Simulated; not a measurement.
# LiCu2P2: one candidate structure, part 2 of 2

Where does LiCu2P2 go from the start given, structure reported for this formula (I4/mmm, No. 139)?

DFT PBE, scalar-relativistic, plane waves, PAW.

### Step 5. Results

What follows sums up all 2 parts. Changes of volume or cell count from the first structure of part 1.

Formation energies count from the elements, computed with the same settings in runs not shown here.

| quantity | value |
| --- | --- |
| cell (conventional) | a = 3.900 Å, b = 3.900 Å, c = 9.530 Å, α = 90.00°, β = 90.00°, γ = 90.00° |
| space group | I4/mmm (No. 139) |
| volume | 14.49 Å³/atom |
| gap on the mesh | none (metal) |
| formation energy from the elements | -0.339 eV/atom |

The space group stayed I4/mmm, and from the first guess the volume went from 14.43 to 14.49 Å³/atom. With -0.34 eV/atom it lies under the elements, which doesn't yet make it stable against other compounds of them.

Cost: 3 timed runs behind this (inputs of 5 atoms) took 5 s to 2.9 min of wall time each, on one thread of Intel Xeon Platinum 8259CL (Skylake/Cascade Lake). The hosts were shared, so the times are rough. The program was a development build.
